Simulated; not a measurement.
# NaHF2: a jump into a vacancy on the Na sites, part 4 of 4

This session takes NaHF2 and sets out to estimate the barrier for vacancy migration on the Na sites.

DFT PBE+D3(BJ), scalar-relativistic, plane waves, PAW.

### 6 Half-way on the straight line, unrelaxed

Input file input.yaml:

```yaml
crystal:
  lattice:
    - [-3.4752509545, 2.0064370741, -4.6076372663]
    - [3.4752509545, 2.0064370741, -4.6076372663]
    - [0.0, -4.0128741481, -4.6076372664]
  atoms:
    - { symbol: Na, position: [0.75, 0.75, 0.5] }
    - { symbol: Na, position: [0.5, 0.5, 1.0] }
    - { symbol: Na, position: [1.0, 1.0, 1.0] }
    - { symbol: H, position: [1.0, 0.5, 1.0] }
    - { symbol: H, position: [0.5, 1.0, 1.0] }
    - { symbol: H, position: [1.0, 1.0, 0.5] }
    - { symbol: H, position: [0.5, 0.5, 0.5] }
    - { symbol: F, position: [0.0891575945, 0.5891575945, 0.0669387298] }
    - { symbol: F, position: [0.5891575937, 0.0891575937, 0.0669387517] }
    - { symbol: F, position: [0.0739316865, 0.0739316639, 0.5961505286] }
    - { symbol: F, position: [0.5739316639, 0.5739316865, 0.5961505286] }
    - { symbol: F, position: [0.9108424055, 0.4108424055, 0.9330612702] }
    - { symbol: F, position: [0.4108424063, 0.9108424063, 0.9330612483] }
    - { symbol: F, position: [0.9260683135, 0.9260683361, 0.4038494714] }
    - { symbol: F, position: [0.4260683361, 0.4260683135, 0.4038494714] }
total_charge: -1
basis:
  ecutwfc: 420
kpoints:
  mp_grid: { grid: [3, 3, 3] }
hamiltonian:
  xc: pbe
  dispersion: d3bj
scf:
  occupations: { method: gaussian, width: 0.05 }
output:
  forces: true
  stress: true
  eigenvalues: true
```

Started as:

```console
$ dft run input.yaml --threads 4 --pin off --max-ram 9216MiB --backend cpu --events-out ev --progress --plain --runs-dir out
```

Standard output, shortened:

```text
Warning: RAYON_NUM_THREADS=4 ignored (pool sized by the plan → 4); use --threads N
[...]
Pseudopotentials: kind: paw
Pseudopotential: Na, paw, valence charge 9, recommended cutoff 420 eV (normal), Na.paw
Pseudopotential: H, paw, valence charge 1, recommended cutoff 420 eV (normal), H.paw
Pseudopotential: F, paw, valence charge 7, recommended cutoff 420 eV (normal), F.paw
Functional definition: PBE
[...]
Crystal: 15 atoms, lattice volume = 192.771 Å³
[...]
  atom   5  H      0.07450712     0.00000000     0.00000000
  atom   6  H     -0.00000000     0.20067966    -1.36519217
  atom   7  H      0.00000000    -0.20067966     1.36519217
  atom   8  F      0.25057537    -0.08102162    -0.17685229
[...]
--- Stress (GPa, compression-positive) ---
       -2.951570       0.000000       0.000000
        0.000000      10.548367     -13.496497
       -0.000000     -13.496478      15.695198
  P = ⅓ Tr σ = 7.7640 GPa (77.640 kbar)
--- Band table (eV; the first three rows and the last of 10) ---
[...]
```

Wall time 2.6 s (4 threads of Arm Neoverse V1, shared host); peak memory 0.58 GiB.

### 7 Band of images

The two relaxed ends go in as crystal.atoms and final_atoms; 1 inner image and the ends make 3 in all. The order of the saddle is not checked (order_check: false).

Input file input.yaml:

```yaml
crystal:
  lattice:
    - [-3.4752509545, 2.0064370741, -4.6076372663]
    - [3.4752509545, 2.0064370741, -4.6076372663]
    - [0.0, -4.0128741481, -4.6076372664]
  atoms:
    - { symbol: Na, position: [1.0, 0.5, 0.5] }
    - { symbol: Na, position: [0.5, 0.5, 1.0] }
    - { symbol: Na, position: [1.0, 1.0, 1.0] }
    - { symbol: H, position: [1.0, 0.5, 1.0] }
    - { symbol: H, position: [0.5, 1.0, 1.0] }
    - { symbol: H, position: [1.0, 1.0, 0.5] }
    - { symbol: H, position: [0.5, 0.5, 0.5] }
    - { symbol: F, position: [0.0821646592, 0.5821646592, 0.0821646592] }
    - { symbol: F, position: [0.5961505274, 0.0961505274, 0.0517128432] }
    - { symbol: F, position: [0.0517128432, 0.0961505274, 0.5961505274] }
    - { symbol: F, position: [0.5961505274, 0.5517128432, 0.5961505274] }
    - { symbol: F, position: [0.9178353408, 0.4178353408, 0.9178353408] }
    - { symbol: F, position: [0.4038494726, 0.9038494726, 0.9482871568] }
    - { symbol: F, position: [0.9482871568, 0.9038494726, 0.4038494726] }
    - { symbol: F, position: [0.4038494726, 0.4482871568, 0.4038494726] }
total_charge: -1
basis:
  ecutwfc: 420
kpoints:
  mp_grid: { grid: [3, 3, 3] }
hamiltonian:
  xc: pbe
  dispersion: d3bj
scf:
  occupations: { method: gaussian, width: 0.05 }
output:
  forces: true
neb:
  images: 1
  f_tol: 0.05
  max_iterations: 5
  order_check: false
  final_atoms:
    - { symbol: Na, position: [0.5, 1.0, 0.5] }
    - { symbol: Na, position: [0.5, 0.5, 1.0] }
    - { symbol: Na, position: [1.0, 1.0, 1.0] }
    - { symbol: H, position: [1.0, 0.5, 1.0] }
    - { symbol: H, position: [0.5, 1.0, 1.0] }
    - { symbol: H, position: [1.0, 1.0, 0.5] }
    - { symbol: H, position: [0.5, 0.5, 0.5] }
    - { symbol: F, position: [0.0961505297, 0.5961505297, 0.0517128003] }
    - { symbol: F, position: [0.5821646601, 0.0821646601, 0.0821646601] }
    - { symbol: F, position: [0.0961505297, 0.0517128003, 0.5961505297] }
    - { symbol: F, position: [0.5517128003, 0.5961505297, 0.5961505297] }
    - { symbol: F, position: [0.9038494703, 0.4038494703, 0.9482871997] }
    - { symbol: F, position: [0.4178353399, 0.9178353399, 0.9178353399] }
    - { symbol: F, position: [0.9038494703, 0.9482871997, 0.4038494703] }
    - { symbol: F, position: [0.4482871997, 0.4038494703, 0.4038494703] }
  climbing: false
```

Started as:

```console
$ dft run input.yaml --threads 4 --pin off --max-ram 9216MiB --backend cpu --events-out ev --progress --plain --runs-dir out
```

Standard output:

```text
Warning: neb: disabling space-group detection — the band's intermediate images generally break the endpoint symmetry, so no spatial operation reduces the k-mesh or symmetrises the density, except that a semilocal band can use its path's symmetry ahead of convergence; time reversal is kept, so that k and −k are solved as one point where they differ and the mesh holds both, and exact exchange and, on two spinor components, a DFT+U term hold to it where the run has them: on two components no moment then forms, and a state that bears one, which a typed moment (crystal.atoms[].spin; refused beside efield: under a hybrid functional) reaches, can lie lower, under hf by electronvolts; crystal.symmetry.detect: false (a key that needs symmetry detection or time reversal refuses this as the deck is read) with time_reversal: false beside it drops time reversal too
Warning: RAYON_NUM_THREADS=4 ignored (pool sized by the plan → 4); use --threads N
[... 10 set-up lines as earlier in the session ...]
NEB image 0
Crystal: 15 atoms, lattice volume = 192.771 Å³
Basis set: ecut = 420 eV, 3813 PW (Γ), exchange–correlation on 90×90×90 points (8 copies of the dense FFT grid, shifted against one another)
Bands: 59, of which v1, the nominal top of the filled ones, is band 44 counted from 1 (43 counted from 0)
Symmetry: 1 space group operations
k-points: 14 of 27 (time reversal used)
[... 10 set-up lines as earlier in the session ...]
SCF iter   1: F=—  HF=-11000.559880 eV  |F-HF|=—  |Δ(HF+E_count)|=         —  Δρ=3.14e-2  dr2=1.19e0  ethr=1.77e-3  ⟨swp⟩=5.9  Hψ=3483  notcnv=0  defer=30
preconditioner: auto → Resta (q_TF=auto, 2.394 Å⁻¹)  ε∞=2.3  [insulator: Δε(μ)=6.411 eV  Ē_g=21.196 eV  σ=0.050 eV  W_gap=1.00  n_scr=50 (ndim 8)  ℏωp=24.2 eV  f_vac=0.315  D(μ)=0.00/eV (n_scr^D=0)  ε∞_Penn≈2.3]
SCF iter   2: F=—  HF=-11000.136934 eV  |F-HF|=—  |Δ(HF+E_count)|=   4.23e-1  Δρ=6.93e-3  dr2=9.96e-2  ethr=1.36e-3  ⟨swp⟩=2.0  Hψ=1492  notcnv=0  defer=132
SCF iter   3: F=—  HF=-11000.105156 eV  |F-HF|=—  |Δ(HF+E_count)|=   3.18e-2  Δρ=2.92e-3  dr2=2.85e-2  ethr=1.13e-4  ⟨swp⟩=2.5  Hψ=1266  notcnv=0  defer=132
SCF iter   4: F=—  HF=-11000.092050 eV  |F-HF|=—  |Δ(HF+E_count)|=   1.31e-2  Δρ=8.68e-4  dr2=1.75e-3  ethr=3.24e-5  ⟨swp⟩=3.0  Hψ=1388  notcnv=0  defer=132
SCF iter   5: F=—  HF=-11000.091398 eV  |F-HF|=—  |Δ(HF+E_count)|=   6.51e-4  Δρ=2.52e-4  dr2=1.16e-4  ethr=1.99e-6  ⟨swp⟩=2.0  Hψ=1265  notcnv=0  defer=132
SCF iter   6: F=—  HF=-11000.091435 eV  |F-HF|=—  |Δ(HF+E_count)|=   3.68e-5  Δρ=6.53e-5  dr2=5.24e-6  ethr=1.32e-7  ⟨swp⟩=2.0  Hψ=1016  notcnv=0  defer=132
SCF iter   7: F=—  HF=-11000.091330 eV  |F-HF|=—  |Δ(HF+E_count)|=   1.05e-4  Δρ=4.09e-5  dr2=1.82e-6  ethr=5.96e-9  ⟨swp⟩=2.0  Hψ=1442  notcnv=0  defer=132
SCF iter   8: F=-11000.091330 eV  HF=-11000.091329 eV  |F-HF|=5.79e-8  |Δ(HF+E_count)|=   2.18e-7  Δρ=5.59e-6  dr2=4.84e-8  ethr=1.14e-10  ⟨swp⟩=4.0  Hψ=3341  notcnv=0
SCF 1 converged in 8 iterations: F = -11000.091330 eV  dr2 = 4.84e-8
NSCF: frozen V_eff on 14 k-points
NEB image 2
[... 8 lines left out ...]
SCF 2 converged in 8 iterations: F = -11000.091330 eV  dr2 = 4.86e-8
NSCF: frozen V_eff on 14 k-points
NEB end point (image 0): max|allowed force component| = 1.768e-2 eV/Å (the criterion of neb.relax_end_points is 1.000e-2)
NEB end point (image 2): max|allowed force component| = 1.769e-2 eV/Å (the criterion of neb.relax_end_points is 1.000e-2)
NEB image 1
[... 10 lines left out ...]
SCF 3 converged in 9 iterations: F = -10996.002897 eV  dr2 = 2.82e-8
NEB iter   1: max|band force component| = 6.315e0 eV/Å  barrier→ = 4.0884 eV  barrier← = 4.0884 eV  Δτ_max = 0.1627 Å  (25 SCF iters)
[... 14 lines left out ...]
NEB iter   2: max|band force component| = 3.630e0 eV/Å  barrier→ = 2.2153 eV  barrier← = 2.2153 eV  Δτ_max = 0.1792 Å  (8 SCF iters)
[... 25 lines left out ...]
NEB iter   4: max|band force component| = 9.670e-1 eV/Å  barrier→ = 0.7468 eV  barrier← = 0.7468 eV  Δτ_max = 0.0949 Å  (8 SCF iters)
[... 11 lines left out ...]
NEB iter   5: max|band force component| = 4.172e-1 eV/Å  barrier→ = 0.5989 eV  barrier← = 0.5989 eV  Δτ_max = 0.0713 Å  (7 SCF iters)
Step failed. What follows is not a result of the run: it is the report of the last solve that finished, which converged after 7 SCF iterations.
Free energy (F): -10999.492471 eV
Harris-Foulkes:  -10999.492471 eV  (|F-HF|=6.10e-9)
Internal energy: -10999.492471 eV  (E = F + TS)
E sigma→0 (E₀):  -10999.492471 eV
Fermi energy:    1.122831 eV
--- Per-component energies (eV) ---
  E_band       = -1209.028442
  E_kinetic    = 2079.871016
  E_local      = -9824.606029  (includes V_loc(G=0)·N_el)
  E_nonlocal   = 941.190292
  E_hartree    = 3636.123011
  E_xc         = -799.844167
  E_vxc        = -1025.938152  (∫ρ·V_xc dr)
  E_paw        = -2397.408448  (= ΣΔE_a)
  E_vpaw       = -651.801256  (= ΣTr[D̂ρ^β])
  E_aug_tail   = 0.013225  (compensation charges beyond the density's cutoff)
  E_ewald      = -4633.857231
  E_disp       = -0.974139  (pairwise vdW)
  E_smearing   = -0.000000  (= −TS)
  E_closure    = -0.000000  (closes the sum)
  E_deformation_potential = -7.992077  (in the stress; not in F)
  Σ components = -10999.492471   (vs F -10999.492471, Δ=0.00e0)
--- Forces (eV/Å), atoms counted from 1 ---
  atom   1  Na     0.00000025    -0.00002338     0.00001857
  atom   2  Na    -0.00000002     0.08381705     0.08523429
  atom   3  Na    -0.00000016    -0.08380817    -0.08522851
  atom   4  H     -0.03041129    -0.00000006     0.00000112
  atom   5  H      0.03041127     0.00000001     0.00000139
  atom   6  H      0.00000023    -0.10935148     0.05294735
  atom   7  H     -0.00000002     0.10934479    -0.05293238
  atom   8  F      0.02912991    -0.04279584     0.06203386
  atom   9  F     -0.02912988    -0.04279572     0.06203368
  atom  10  F      0.00000017    -0.02421942     0.10481089
  atom  11  F      0.00000005    -0.41712900     0.23103775
  atom  12  F      0.02912948     0.04279373    -0.06204037
  atom  13  F     -0.02912945     0.04279359    -0.06204061
  atom  14  F     -0.00000025     0.41715778    -0.23106425
  atom  15  F     -0.00000020     0.02421495    -0.10481686
  max |Σ_I F_I| component: 4.07e-6 eV/Å
--- Band table (eV; the first three rows and the last of 14) ---
[... 4 lines left out ...]
End of that report.
this run last wrote the band of iteration 5 to <dir>
Error: NEB band did not converge after 5 iterations: max|band force component| = 4.17e-1 eV/Å (threshold 5.0e-2); raise `neb.max_iterations` in a new run, which can start from the last band evaluated (`neb.initial_path`, with `crystal.atoms` and `neb.final_atoms` set to its first and last images), add images, or start from endpoints closer to local minima. Where this run's directory can be resumed (`checkpoint.write`), a resume goes on for up to `neb.max_iterations` more; to start a new run from the last band, take its images' positions from the `neb_iteration` event of iteration 5 (`data.images[].positions_ang`), in the event stream of the run that computed that iteration (not this run's, if it was resumed behind it). With `checkpoint.write`, `steps/00-neb/state/checkpoint.json` in the run directory holds the last saved band, under `neb.evaluated.images[].positions_ang` (a band under a hybrid functional on support functions is neither saved nor resumed: `neb.initial_path` says where its path is): check the last entry of `neb.iterations` there, which is earlier than 5 if that iteration was not saved or its write failed. If the band's step has no `state` directory and holds `state.next`, a write was cut short, and the file is under `state.next` instead (behind a loss of power it can be under `state.prev`)
this run wrote the band of iteration 5 to <dir> as well, whether or not its events were kept: a new run's `neb.initial_path` can list its `images[].positions_ang`
a run's events are kept only if it was started with --events-out <file>, and are in that file
```

It took 27 s on 4 threads of Arm Neoverse V1, shared host; peak memory 0.68 GiB.

The run did not end at a result.

### 8 The path

How the band settled:

```
iteration  largest band force (eV/Å)  highest image (eV)
        1                      6.315               4.088
        2                      3.630               2.215
        3                      1.797               1.101
        4                      0.967               0.747
        5                      0.417               0.599
```

The last band, not converged; the path length counts the moves of all atoms, and energies start from image 0:

```
image  path (Å)  energy (eV)  atom 1: x, y, z (Å)
    0     0.000        0.000   -1.74, 1.00, -9.22
    1     2.179        0.599    0.00, 1.00, -9.22
    2     4.359        0.000    1.74, 1.00, -9.22
```

The highest image, positions (Å) and true forces (eV/Å):

```xyz
15
Lattice="-3.475 2.006 -4.608 3.475 2.006 -4.608 0.000 -4.013 -4.608" Properties=species:S:1:pos:R:3:forces:R:3 pbc="T T T" image=1
Na    0.000    1.003   -9.215    0.000    0.000    0.000
Na    0.000   -2.360   -9.119    0.000    0.084    0.085
Na    0.000    0.354  -13.919    0.000   -0.084   -0.085
H    -1.479   -1.003  -11.519   -0.030    0.000    0.000
H     1.479   -1.003  -11.519    0.030    0.000    0.000
H     0.000    2.388  -11.787    0.000   -0.109    0.053
H     0.000   -0.382   -6.643    0.000    0.109   -0.053
F     1.988    0.976   -3.450    0.029   -0.043    0.062
F    -1.988    0.976   -3.450   -0.029   -0.043    0.062
F     0.000   -1.821   -3.606    0.000   -0.024    0.105
F     0.000   -0.528   -7.863    0.000   -0.417    0.231
F    -1.487   -0.976  -10.373    0.029    0.043   -0.062
F     1.487   -0.976  -10.373   -0.029    0.043   -0.062
F     0.000    2.535  -10.568    0.000    0.417   -0.231
F     0.000   -0.185   -5.609    0.000    0.024   -0.105
```

### 9 What came out

This closing draws on all 4 parts.

| quantity | value |
| --- | --- |
| half-way point above the relaxed vacancy | 0.54 eV |
| straight-line midpoint, unrelaxed | 4.09 eV |
| band | not converged after 5 iterations |

**Reading.** The half-way point lies 0.54 eV above the relaxed vacancy, with the atom 0.00 Å off the straight line; that is the barrier if the point is a first-order saddle. The band did not converge, so it gives no barrier. A cell of 15 atoms lets the vacancy feel its images, and no correction for its charge of -1 is applied.
